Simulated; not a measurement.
# ScAl: a trial structure relaxed, part 3 of 3

The task: take a trial cell of ScAl to zero force and stress.

DFT PBE, scalar-relativistic, plane waves, PAW.

### Step 4. Spin check on a coarse mesh

input.yaml

```yaml
crystal:
  lattice:
    - [0.0, 3.2143309528, 3.2143309528]
    - [3.2143309528, 0.0, 3.2143309528]
    - [3.2143309528, 3.2143309528, 0.0]
  atoms:
    - { symbol: Sc, position: [0.0, 0.0, 0.0], spin: 1.0 }
    - { symbol: Al, position: [0.75, 0.75, 0.75] }
basis:
  ecutwfc: 420
kpoints:
  mp_grid: { grid: [6, 6, 6] }
hamiltonian:
  xc: pbe
scf:
  occupations: { method: gaussian, width: 0.1 }
  lower_state_search: "off"
output:
  forces: true
  stress: true
  eigenvalues: true
  populations: true
magnetization:
  spin_polarized: true
```

Started as:

```sh
dft run input.yaml --threads 1 --pin off --max-ram 2560MiB --backend cpu --events-out ev --progress --plain --runs-dir out
```

The log of the run, cut to the lines that bear on the results:

```text
[...]
SCF converged after 16 iterations
Magnetization: 0.8716 μB (7.4358 up, 6.5642 down)
Absolute magnetization: 0.8723 μB (∫|ρ↑−ρ↓|, with the PAW one-centre terms)
Spin contamination: 0.0024 ħ² per cell (⟨S²⟩ above its minimum at these occupations)
Per-site moments (μB) at R_I (Å): [(0.35832572440105864, 1.148273057784369), (0.15389862551116543, 1.148273057784369)]
Free energy (F): -2671.174374 eV
[...]
       -0.000000      -0.000000       0.348766
  P = ⅓ Tr σ = 0.3488 GPa (3.488 kbar)
--- Band table (eV; the first three rows and the last of 32) ---
  k-point 0 ↑: bands = ["-46.2089", "-24.8411", "-24.8411", "-24.8411", "-2.2329", "3.5488", "3.5488", "3.5488", "5.1966", "5.1966", "8.9751", "9.6559"]
[...]
--- Löwdin populations: 2 sites ---
  site symbol       q [e]    m [muB]
     0     Sc     10.2427     0.5248
     1     Al      3.7150     0.3349
  spilling = 0.003020 (of n_electrons = 14.000000)
```

It took 7.2 s on 1 thread of Intel Xeon Platinum 8259CL at 2.50GHz (Skylake/Cascade Lake), shared host; peak memory 0.38 GiB.

By site:

```csv
atom,moment in the atom's sphere (μB),Löwdin electrons
Sc1,0.36,10.24
Al2,0.15,3.71
```

The same cell is solved with trial moments on Sc. The largest site moment that stays is 0.36 μB and the cell's total 0.87 μB. The workflow keeps spin only above 0.25 μB on a site, so spin is kept from here on.

### Step 5. Final relaxation

The end of the coarse run is made exact in the group found at a tolerance of 0.06 Å and reduced to its primitive cell.

input.yaml

```yaml
crystal:
  lattice:
    - [0.0, 3.2143309528, 3.2143309528]
    - [3.2143309528, 0.0, 3.2143309528]
    - [3.2143309528, 3.2143309528, 0.0]
  atoms:
    - { symbol: Sc, position: [0.0, 0.0, 0.0], spin: 0.39 }
    - { symbol: Al, position: [0.75, 0.75, 0.75], spin: 0.17 }
basis:
  ecutwfc: 420
kpoints:
  mp_grid: { grid: [16, 16, 16] }
hamiltonian:
  xc: pbe
scf:
  occupations: { method: gaussian, width: 0.1 }
output:
  forces: true
  stress: true
  eigenvalues: true
  populations: true
magnetization:
  spin_polarized: true
relax:
  adjacent_minimum: "off"
  f_tol: 0.01
  max_steps: 80
  cell: { stress_tol: 0.05 }
```

Started as:

```sh
dft run input.yaml --threads 1 --pin off --max-ram 2560MiB --backend cpu --events-out ev --progress --plain --runs-dir out
```

The log of the run, cut to the lines that bear on the results:

```text
Warning: RAYON_NUM_THREADS=1 ignored (pool sized by the plan → 1); use --threads N
[...]
Pseudopotentials: kind: paw
Pseudopotential: Sc, paw, valence charge 11, recommended cutoff 420 eV (normal), Sc.paw
Pseudopotential: Al, paw, valence charge 3, recommended cutoff 420 eV (normal), Al.paw
Functional definition: PBE
[...]
Crystal: 2 atoms, lattice volume = 66.420 Å³
[...]
    - [-1.2738430082238973e-34, 3.2308184696343063, 3.2308184696343063]
    - [3.2308184696343063, 8.152595252632943e-34, 3.2308184696343063]
    - [3.2308184696343063, 3.2308184696343063, 4.8406034312508105e-34]
  atoms:
    - { symbol: Sc, position: [6.163334895120536e-34, -5.420614031809809e-34, -8.95946049817269e-34] }
    - { symbol: Al, position: [0.75, 0.75, 0.75] }
--- Löwdin populations: 2 sites ---
  site symbol       q [e]    m [muB]
     0     Sc     10.2288     0.6433
     1     Al      3.7287     0.4222
  spilling = 0.003038 (of n_electrons = 14.000000)
```

Wall time 2.4 min (1 thread of Intel Xeon Platinum 8259CL at 2.50GHz (Skylake/Cascade Lake), shared host); peak memory 0.65 GiB.

Relaxation path:

| step | E - E(step 1) (eV/cell) | largest force component (eV/Å) | pressure (GPa) | volume (Å³) |
| --- | --- | --- | --- | --- |
| 1 | 0.0000 | 0.0000 | 0.44 | 66.42 |
| 2 | -0.0013 | 0.0000 | 0.03 | 67.45 |
| 3 | -0.0015 | 0.0000 | 0.03 | 67.45 |

Step 1 is the start. Step 3 repeats the geometry before it on a plane-wave basis chosen anew for that cell, so its energy need not be comparable with the rows above.

Lengths and angles in the start's conventional setting:

|  | before | after | change |
| --- | --- | --- | --- |
| a (Å) | 6.429 | 6.462 | +0.5 % |
| b (Å) | 6.429 | 6.462 | +0.5 % |
| c (Å) | 6.429 | 6.462 | +0.5 % |
| volume (Å³/atom) | 33.21 | 33.72 | +1.5 % |
| shortest distance (Å) | 2.784 | 2.798 | +0.5 % |
| space group (0.01 Å) | F-43m | F-43m | same |

The run keeps the 24 symmetry operations of the start, so it could not have lowered the symmetry.

By site:

```csv
atom,moment in the atom's sphere (μB),Löwdin electrons
Sc1,0.44,10.23
Al2,0.20,3.73
```

### Step 6. Outcome

The summary covers parts 1 to 3. Changes of volume or cell count from the first structure of part 1.

```
                              quantity                                                                      value
symmetry at the end (tolerance 0.05 Å)                                                space group F-43m (No. 216)
                     conventional cell  a = 6.462 Å, b = 6.462 Å, c = 6.462 Å, α = 90.00°, β = 90.00°, γ = 90.00°
                                volume                                                              33.72 Å³/atom
              energy over the elements                                                              +1.07 eV/atom
                       gap on the mesh                                                               none (metal)
                          total moment                                                               1.08 μB/cell
```

In words: The space group F-43m (No. 216) is kept, and the volume per atom grows by 75.2 % from the first guess. The formation energy is positive, so the separate elements lie lower. No finished test with a distortion of lower symmetry is shown, so the end may be a saddle point. Other magnetic orders were not searched.
